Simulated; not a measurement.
**InSe: a listed cell, distorted in several ways**

Aim: see how energy, forces, stress and gap of InSe answer to further strains and shifts, distortions that keep the symmetry. Nothing is relaxed unless a step says so.

A COD entry behind a cell of this session may itself be a prediction, so a difference from it is no test against experiment.

Method: DFT PBEsol, scalar-relativistic, plane waves, PAW.

2 further runs of the same task are left out: 2 that didn't finish.

## 1. Starting point

The structure is trigonal, space group R3m (No. 160). The conventional cell has a = 4.000 Å, b = 4.000 Å, c = 24.950 Å, α = 90.00°, β = 90.00°, γ = 120.00°. In (site symmetry 3m) is surrounded by 3 Se at 2.64 Å and 1 In at 2.80 Å. Around Se (site symmetry 3m) lie 3 In at 2.64 Å.

Coordinates:

```xyz
4
Lattice="2.0000 1.1547 8.3167 -2.0000 1.1547 8.3167 0.0000 -2.3094 8.3167" Properties=species:S:1:pos:R:3 pbc="T T T"
In    0.0000    0.0000    0.0000
In    0.0000    0.0000    2.7994
Se    0.0000    0.0000   15.3567
Se    0.0000    0.0000   20.7085
```

The structure comes from the Crystallography Open Database.

## 2. A distortion that keeps the symmetry

What differs from the listed cell: strain xx, yy, zz, yz, xz, xy = -3.4, -3.4, +5.6, +0.0, +0.0, +0.0 %; atoms moved by 0.03 Å root mean square, at most 0.04 Å.

The input, input.yaml:

```yaml
crystal:
  lattice:
    - [1.9316396623, 1.115232679, 8.7809065194]
    - [-1.9316396623, 1.115232679, 8.7809065194]
    - [0.0, -2.230465358, 8.7809065194]
  atoms:
    - { symbol: In, position: [-0.0005618634, -0.0005618634, -0.0005618634] }
    - { symbol: In, position: [0.1106117265, 0.1106117265, 0.1106117265] }
    - { symbol: Se, position: [0.617137766, 0.617137766, 0.617137766] }
    - { symbol: Se, position: [0.8305123709, 0.8305123709, 0.8305123709] }
basis:
  ecutwfc: 420
kpoints:
  mp_grid: { grid: [12, 12, 12] }
hamiltonian:
  xc: pbesol
scf:
  occupations: { method: gaussian, width: 0.05 }
output:
  forces: true
  stress: true
  eigenvalues: true
  populations: true
```

The program printed (excerpt; [...] marks lines left out):

```text
Warning: RAYON_NUM_THREADS=1 ignored (pool sized by the plan → 1); use --threads N
[...]
Pseudopotentials: kind: paw
Pseudopotential: In, paw, valence charge 13, recommended cutoff 420 eV (normal), In.paw
Pseudopotential: Se, paw, valence charge 16, recommended cutoff 420 eV (normal), Se.paw
Functional definition: PBEsol
[...]
Crystal: 4 atoms, lattice volume = 113.496 Å³
Basis set: ecut = 420 eV, 2225 PW (Γ), FFT grids on a1−a3, a2−a3, a3, exchange–correlation on 54×54×128 points (8 copies of the dense FFT grid, shifted against one another)
Bands: 35, of which v1, the nominal top of the filled ones, is band 29 counted from 1 (28 counted from 0)
Symmetry: 6 space group operations
Space group: R3m (ITA 160), of the structure as read, at distance tolerance 4.8e-5 Å
k-points: 189 of 1728 (time reversal used)
[...]
SCF iter   1: F=—  HF=-21901.011187 eV  |F-HF|=—  |Δ(HF+E_count)|=         —  Δρ=4.42e-3  dr2=5.73e-2  ethr=1.77e-3  ⟨swp⟩=6.5  Hψ=28514  notcnv=0
[...]
SCF iter   7: F=-21900.998833 eV  HF=-21900.998833 eV  |F-HF|=1.11e-8  |Δ(HF+E_count)|=   7.41e-7  Δρ=4.72e-6  dr2=3.07e-8  ethr=1.72e-10  ⟨swp⟩=7.9  Hψ=30180  notcnv=0
[...]
SCF converged after 7 iterations
Free energy (F): -21900.998833 eV
[...]
E sigma→0 (E₀):  -21900.998833 eV
Fermi energy:    7.598839 eV
[...]
--- Forces (eV/Å), atoms counted from 1 ---
  atom   1  In     0.00000000    -0.00000000     1.12905167
  atom   2  In     0.00000000     0.00000000    -0.32129118
  atom   3  Se     0.00000000     0.00000000    -0.48457910
  atom   4  Se     0.00000000     0.00000000    -0.32320940
[...]
--- Stress (GPa, compression-positive) ---
        3.674550       0.000000       0.000000
        0.000000       3.674550       0.000000
       -0.000000       0.000000      -2.327187
  P = ⅓ Tr σ = 1.6740 GPa (16.740 kbar)
--- Band table (eV; the first three rows and the last of 189) ---
[...]
--- Löwdin populations: 4 sites ---
  site symbol       q [e]
     0     In     12.7837
     1     In     12.7970
     2     Se     16.1466
     3     Se     16.1599
  spilling = 0.001945 (of n_electrons = 58.000000)
```

Wall time 94 s (1 thread of an Arm CPU, shared host); peak memory 0.73 GiB.

Per atom:

```
atom  Löwdin electrons
 In1             12.78
 In2             12.80
 Se3             16.15
 Se4             16.16
```

## 3. A change within the space group

What differs from the listed cell: strain xx, yy, zz, yz, xz, xy = +5.5, +5.5, -0.5, +0.0, +0.0, +0.0 %; atoms moved by 0.15 Å root mean square, at most 0.21 Å.

The input, input.yaml:

```yaml
crystal:
  lattice:
    - [2.1093396312, 1.2178278039, 8.2723421489]
    - [-2.1093396312, 1.2178278039, 8.2723421489]
    - [0.0, -2.4356556078, 8.2723421489]
  atoms:
    - { symbol: In, position: [-0.0020452328, -0.0020452328, -0.0020452328] }
    - { symbol: In, position: [0.1148160249, 0.1148160249, 0.1148160249] }
    - { symbol: Se, position: [0.6070479599, 0.6070479599, 0.6070479599] }
    - { symbol: Se, position: [0.837881248, 0.837881248, 0.837881248] }
basis:
  ecutwfc: 420
kpoints:
  mp_grid: { grid: [12, 12, 12] }
hamiltonian:
  xc: pbesol
scf:
  occupations: { method: gaussian, width: 0.05 }
output:
  forces: true
  stress: true
  eigenvalues: true
```

The program printed (excerpt; [...] marks lines left out):

```text
Warning: RAYON_NUM_THREADS=1 ignored (pool sized by the plan → 1); use --threads N
[...]
[... 4 set-up lines as earlier in the session ...]
[...]
Crystal: 4 atoms, lattice volume = 127.501 Å³
Basis set: ecut = 420 eV, 2505 PW (Γ), FFT grids on a1−a3, a2−a3, a3, exchange–correlation on 60×60×120 points (8 copies of the dense FFT grid, shifted against one another)
Bands: 35, of which v1, the nominal top of the filled ones, is band 29 counted from 1 (28 counted from 0)
[... 1 set-up line as earlier in the session ...]
Space group: R3m (ITA 160), of the structure as read, at distance tolerance 5.0e-5 Å
k-points: 189 of 1728 (time reversal used)
[...]
SCF iter   1: F=—  HF=-21900.666718 eV  |F-HF|=—  |Δ(HF+E_count)|=         —  Δρ=3.39e-3  dr2=3.20e-2  ethr=1.77e-3  ⟨swp⟩=6.9  Hψ=26394  notcnv=0  defer=3
[...]
SCF iter   8: F=-21900.656652 eV  HF=-21900.656652 eV  |F-HF|=1.33e-8  |Δ(HF+E_count)|=   9.03e-8  Δρ=2.74e-6  dr2=1.51e-8  ethr=1.72e-10  ⟨swp⟩=4.6  Hψ=22953  notcnv=0
[...]
SCF converged after 8 iterations
Free energy (F): -21900.656652 eV
[...]
E sigma→0 (E₀):  -21900.656619 eV
Entropy (-TS):   -0.000066 eV (-0.017 meV/atom)
Fermi energy:    6.068565 eV
[...]
--- Forces (eV/Å), atoms counted from 1 ---
  atom   1  In    -0.00000000    -0.00000000    -0.83696795
  atom   2  In     0.00000000     0.00000000     0.73753017
  atom   3  Se     0.00000000     0.00000000     1.34692539
  atom   4  Se    -0.00000000    -0.00000000    -1.24751043
[...]
--- Stress (GPa, compression-positive) ---
       -5.863704       0.000000      -0.000000
        0.000000      -5.863704       0.000000
       -0.000000       0.000000      -5.807360
  P = ⅓ Tr σ = -5.8449 GPa (-58.449 kbar)
--- Band table (eV; the first three rows and the last of 189) ---
[...]
```

Run time: 87 s. Hardware: 1 thread of an Arm CPU, shared host; peak memory 0.79 GiB.

## 4. A change within the space group

The change: strain xx, yy, zz, yz, xz, xy = -1.1, -1.1, +0.4, +0.0, +0.0, +0.0 %; atoms moved by 0.25 Å root mean square, at most 0.37 Å.

The input, input.yaml:

```yaml
crystal:
  lattice:
    - [1.9785996541, 1.1423450429, 8.352431681]
    - [-1.9785996541, 1.1423450429, 8.352431681]
    - [0.0, -2.2846900858, 8.352431681]
  atoms:
    - { symbol: In, position: [-0.0089313973, -0.0089313973, -0.0089313973] }
    - { symbol: In, position: [0.1158448339, 0.1158448339, 0.1158448339] }
    - { symbol: Se, position: [0.6060070561, 0.6060070561, 0.6060070561] }
    - { symbol: Se, position: [0.8447795073, 0.8447795073, 0.8447795073] }
basis:
  ecutwfc: 420
kpoints:
  mp_grid: { grid: [12, 12, 12] }
hamiltonian:
  xc: pbesol
scf:
  occupations: { method: gaussian, width: 0.05 }
output:
  forces: true
  stress: true
  eigenvalues: true
```

The program printed (excerpt; [...] marks lines left out):

```text
Warning: RAYON_NUM_THREADS=1 ignored (pool sized by the plan → 1); use --threads N
[...]
[... 4 set-up lines as earlier in the session ...]
[...]
Crystal: 4 atoms, lattice volume = 113.271 Å³
Basis set: ecut = 420 eV, 2247 PW (Γ), FFT grids on a1−a3, a2−a3, a3, exchange–correlation on 54×54×120 points (8 copies of the dense FFT grid, shifted against one another)
Bands: 35, of which v1, the nominal top of the filled ones, is band 29 counted from 1 (28 counted from 0)
[... 2 set-up lines as earlier in the session ...]
k-points: 189 of 1728 (time reversal used)
[...]
SCF iter   1: F=—  HF=-21900.644727 eV  |F-HF|=—  |Δ(HF+E_count)|=         —  Δρ=3.64e-3  dr2=3.35e-2  ethr=1.77e-3  ⟨swp⟩=6.9  Hψ=28089  notcnv=0
[...]
SCF iter   7: F=-21900.635225 eV  HF=-21900.635225 eV  |F-HF|=4.95e-8  |Δ(HF+E_count)|=   8.63e-7  Δρ=7.61e-6  dr2=8.36e-8  ethr=1.72e-10  ⟨swp⟩=3.7  Hψ=27152  notcnv=0
[...]
SCF converged after 7 iterations
Free energy (F): -21900.635225 eV
[...]
E sigma→0 (E₀):  -21900.635223 eV
Entropy (-TS):   -0.000004 eV (-0.001 meV/atom)
Fermi energy:    7.616983 eV
[...]
--- Forces (eV/Å), atoms counted from 1 ---
  atom   1  In    -0.00000000     0.00000000     1.08061220
  atom   2  In    -0.00000000     0.00000000     0.37757557
  atom   3  Se    -0.00000000     0.00000000     0.28933258
  atom   4  Se     0.00000000    -0.00000000    -1.74746114
[...]
--- Stress (GPa, compression-positive) ---
        0.495026       0.000000       0.000000
        0.000000       0.495026      -0.000000
        0.000000      -0.000000      -5.487074
  P = ⅓ Tr σ = -1.4990 GPa (-14.990 kbar)
--- Band table (eV; the first three rows and the last of 189) ---
[...]
```

It took 70 s on 1 thread of an Arm CPU, shared host; peak memory 0.73 GiB.

## 5. A distortion that keeps the symmetry

Against the listed cell: strain xx, yy, zz, yz, xz, xy = +1.9, +1.9, -7.1, +0.0, +0.0, +0.0 %; atoms moved by 0.03 Å root mean square, at most 0.04 Å.

The input, input.yaml:

```yaml
crystal:
  lattice:
    - [2.0384596436, 1.176905224, 7.7280992641]
    - [-2.0384596436, 1.176905224, 7.7280992641]
    - [0.0, -2.3538104479, 7.7280992641]
  atoms:
    - { symbol: In, position: [0.00176855, 0.00176855, 0.00176855] }
    - { symbol: In, position: [0.1122611338, 0.1122611338, 0.1122611338] }
    - { symbol: Se, position: [0.6138859705, 0.6138859705, 0.6138859705] }
    - { symbol: Se, position: [0.8297843457, 0.8297843457, 0.8297843457] }
basis:
  ecutwfc: 420
kpoints:
  mp_grid: { grid: [12, 12, 12] }
hamiltonian:
  xc: pbesol
scf:
  occupations: { method: gaussian, width: 0.05 }
output:
  forces: true
  stress: true
  eigenvalues: true
```

The program printed (excerpt; [...] marks lines left out):

```text
Warning: RAYON_NUM_THREADS=1 ignored (pool sized by the plan → 1); use --threads N
[...]
[... 4 set-up lines as earlier in the session ...]
[...]
Crystal: 4 atoms, lattice volume = 111.242 Å³
Basis set: ecut = 420 eV, 2191 PW (Γ), FFT grids on a1−a3, a2−a3, a3, exchange–correlation on 60×60×108 points (8 copies of the dense FFT grid, shifted against one another)
Bands: 35, of which v1, the nominal top of the filled ones, is band 29 counted from 1 (28 counted from 0)
[... 2 set-up lines as earlier in the session ...]
k-points: 189 of 1728 (time reversal used)
[...]
SCF iter   1: F=—  HF=-21900.967368 eV  |F-HF|=—  |Δ(HF+E_count)|=         —  Δρ=4.50e-3  dr2=4.60e-2  ethr=1.77e-3  ⟨swp⟩=6.8  Hψ=28839  notcnv=0
[...]
SCF iter   7: F=-21900.956212 eV  HF=-21900.956212 eV  |F-HF|=4.16e-8  |Δ(HF+E_count)|=   3.20e-7  Δρ=5.17e-6  dr2=3.48e-8  ethr=1.72e-10  ⟨swp⟩=5.7  Hψ=27523  notcnv=0
[...]
SCF converged after 7 iterations
Free energy (F): -21900.956212 eV
[...]
E sigma→0 (E₀):  -21900.956208 eV
Entropy (-TS):   -0.000009 eV (-0.002 meV/atom)
Fermi energy:    8.083970 eV
[...]
--- Forces (eV/Å), atoms counted from 1 ---
  atom   1  In     0.00000000    -0.00000000    -1.71709632
  atom   2  In     0.00000000     0.00000000     1.23623200
  atom   3  Se     0.00000000     0.00000000     0.18681753
  atom   4  Se     0.00000000     0.00000000     0.29409387
[...]
--- Stress (GPa, compression-positive) ---
       -0.578230       0.000000       0.000000
        0.000000      -0.578230       0.000000
        0.000000       0.000000       7.212947
  P = ⅓ Tr σ = 2.0188 GPa (20.188 kbar)
--- Band table (eV; the first three rows and the last of 189) ---
[...]
```

It took 71 s on 1 thread of an Arm CPU, shared host; peak memory 0.72 GiB.

## 6. A change within the space group

The change: strain xx, yy, zz, yz, xz, xy = -2.5, -2.5, -1.0, +0.0, +0.0, +0.0 %; atoms moved by 0.25 Å root mean square, at most 0.32 Å.

The input, input.yaml:

```yaml
crystal:
  lattice:
    - [1.9489996592, 1.1252554779, 8.229344965]
    - [-1.9489996592, 1.1252554779, 8.229344965]
    - [0.0, -2.2505109558, 8.229344965]
  atoms:
    - { symbol: In, position: [-0.0081475709, -0.0081475709, -0.0081475709] }
    - { symbol: In, position: [0.1248935143, 0.1248935143, 0.1248935143] }
    - { symbol: Se, position: [0.6222758811, 0.6222758811, 0.6222758811] }
    - { symbol: Se, position: [0.8186781755, 0.8186781755, 0.8186781755] }
basis:
  ecutwfc: 420
kpoints:
  mp_grid: { grid: [12, 12, 12] }
hamiltonian:
  xc: pbesol
scf:
  occupations: { method: gaussian, width: 0.05 }
output:
  forces: true
  stress: true
  eigenvalues: true
```

The program printed (excerpt; [...] marks lines left out):

```text
Warning: RAYON_NUM_THREADS=1 ignored (pool sized by the plan → 1); use --threads N
[...]
[... 4 set-up lines as earlier in the session ...]
[...]
Crystal: 4 atoms, lattice volume = 108.288 Å³
Basis set: ecut = 420 eV, 2163 PW (Γ), FFT grids on a1−a3, a2−a3, a3, exchange–correlation on 54×54×120 points (8 copies of the dense FFT grid, shifted against one another)
Bands: 35, of which v1, the nominal top of the filled ones, is band 29 counted from 1 (28 counted from 0)
[... 2 set-up lines as earlier in the session ...]
k-points: 189 of 1728 (time reversal used)
[...]
SCF iter   1: F=—  HF=-21898.585286 eV  |F-HF|=—  |Δ(HF+E_count)|=         —  Δρ=4.53e-3  dr2=7.63e-2  ethr=1.77e-3  ⟨swp⟩=6.6  Hψ=29302  notcnv=0
[...]
SCF iter   8: F=-21898.567574 eV  HF=-21898.567574 eV  |F-HF|=1.98e-8  |Δ(HF+E_count)|=   3.29e-7  Δρ=5.75e-6  dr2=3.74e-8  ethr=1.72e-10  ⟨swp⟩=10.0  Hψ=31293  notcnv=0
[...]
SCF converged after 8 iterations
Free energy (F): -21898.567574 eV
[...]
E sigma→0 (E₀):  -21898.567447 eV
Entropy (-TS):   -0.000255 eV (-0.064 meV/atom)
Fermi energy:    8.909307 eV
[...]
--- Forces (eV/Å), atoms counted from 1 ---
  atom   1  In     0.00000000     0.00000000     4.11409199
  atom   2  In     0.00000000    -0.00000000    -4.72609566
  atom   3  Se     0.00000000    -0.00000000    -3.05408090
  atom   4  Se     0.00000000     0.00000000     3.66605968
[...]
--- Stress (GPa, compression-positive) ---
       24.249261       0.000000      -0.000000
        0.000000      24.249261       0.000000
        0.000000       0.000000       2.271488
  P = ⅓ Tr σ = 16.9233 GPa (169.233 kbar)
--- Band table (eV; the first three rows and the last of 189) ---
[...]
```

Run time: 85 s. Hardware: 1 thread of an Arm CPU, shared host; peak memory 0.71 GiB.

## 7. A change within the space group

What differs from the listed cell: strain xx, yy, zz, yz, xz, xy = +1.5, +1.5, +0.0, +0.0, +0.0, +0.0 %; atoms moved by 0.15 Å root mean square, at most 0.21 Å.

The input, input.yaml:

```yaml
crystal:
  lattice:
    - [2.0297996451, 1.1719053715, 8.315838333]
    - [-2.0297996451, 1.1719053715, 8.315838333]
    - [0.0, -2.343810743, 8.315838333]
  atoms:
    - { symbol: In, position: [-0.002005393, -0.002005393, -0.002005393] }
    - { symbol: In, position: [0.1138548481, 0.1138548481, 0.1138548481] }
    - { symbol: Se, position: [0.6239745511, 0.6239745511, 0.6239745511] }
    - { symbol: Se, position: [0.8218759938, 0.8218759938, 0.8218759938] }
basis:
  ecutwfc: 420
kpoints:
  mp_grid: { grid: [12, 12, 12] }
hamiltonian:
  xc: pbesol
scf:
  occupations: { method: gaussian, width: 0.05 }
output:
  forces: true
  stress: true
  eigenvalues: true
  populations: true
```

The program printed (excerpt; [...] marks lines left out):

```text
Warning: RAYON_NUM_THREADS=1 ignored (pool sized by the plan → 1); use --threads N
[...]
[... 4 set-up lines as earlier in the session ...]
[...]
Crystal: 4 atoms, lattice volume = 118.687 Å³
Basis set: ecut = 420 eV, 2307 PW (Γ), FFT grids on a1−a3, a2−a3, a3, exchange–correlation on 60×60×120 points (8 copies of the dense FFT grid, shifted against one another)
Bands: 35, of which v1, the nominal top of the filled ones, is band 29 counted from 1 (28 counted from 0)
[... 1 set-up line as earlier in the session ...]
Space group: R3m (ITA 160), of the structure as read, at distance tolerance 4.9e-5 Å
k-points: 189 of 1728 (time reversal used)
[...]
SCF converged after 7 iterations
Free energy (F): -21900.823884 eV
[...]
E sigma→0 (E₀):  -21900.823851 eV
Entropy (-TS):   -0.000065 eV (-0.016 meV/atom)
Fermi energy:    7.300332 eV
[...]
--- Forces (eV/Å), atoms counted from 1 ---
  atom   1  In     0.00000000     0.00000000     1.72590923
  atom   2  In    -0.00000000     0.00000000    -1.65877084
  atom   3  Se    -0.00000000    -0.00000000    -1.36921567
  atom   4  Se     0.00000000     0.00000000     1.30200944
[...]
--- Stress (GPa, compression-positive) ---
        4.373305       0.000000       0.000000
        0.000000       4.373305      -0.000000
        0.000000      -0.000000       1.837830
  P = ⅓ Tr σ = 3.5281 GPa (35.281 kbar)
--- Band table (eV; the first three rows and the last of 189) ---
[...]
--- Löwdin populations: 4 sites ---
  site symbol       q [e]
     0     In     12.7626
     1     In     12.7637
     2     Se     16.1801
     3     Se     16.1768
  spilling = 0.002013 (of n_electrons = 58.000000)
```

Wall time 97 s (1 thread of an Arm CPU, shared host); peak memory 0.75 GiB.

Per atom:

```
atom  Löwdin electrons
 In1             12.76
 In2             12.76
 Se3             16.18
 Se4             16.18
```

## 8. Results

| step | case | energy (meV/atom) | pressure (GPa) | largest force (eV/Å) | gap on the mesh (eV) |
| --- | --- | --- | --- | --- | --- |
|  | listed cell, run earlier | 0 | 0.2 | 0.16 | 0.30 |
| 2 | a distortion that keeps the symmetry | +39.4 | 1.7 | 1.13 | 0.90 |
| 3 | a change within the space group | +124.9 | -5.8 | 1.35 | 0.00 |
| 4 | a change within the space group | +130.3 | -1.5 | 1.75 | 0.17 |
| 5 | a distortion that keeps the symmetry | +50.0 | 2.0 | 1.72 | 0.15 |
| 6 | a change within the space group | +647.2 | 16.9 | 4.73 | 0.00 |
| 7 | a change within the space group | +83.1 | 3.5 | 1.73 | 0.00 |

Energies are counted from the listed cell, with the smearing taken to zero. A gap of 0.00 means none on the mesh at this level.

What this shows: The listed cell carries 0.2 GPa and forces up to 0.16 eV/Å at this level, so it is not this functional's equilibrium. No comparable point lies below the listed cell. The costliest is step 6, at 647 meV/atom. Among the distorted cells of the listed formula and level the largest force, 4.73 eV/Å, acts on In2 in step 6. Among the distorted cells of the listed formula and level the gap runs from none (metal) to 0.90 eV. Spin polarisation is off in the runs that give these values; a magnetic solution could lie lower.

These are semilocal Kohn-Sham gaps, which aren't the measured quantity. Such gaps usually fall short of the measured ones. Counted by bands, a gap of 0.02 to 0.03 eV stays open on the mesh in 2 runs that read as metallic: the smearing reaches across it.
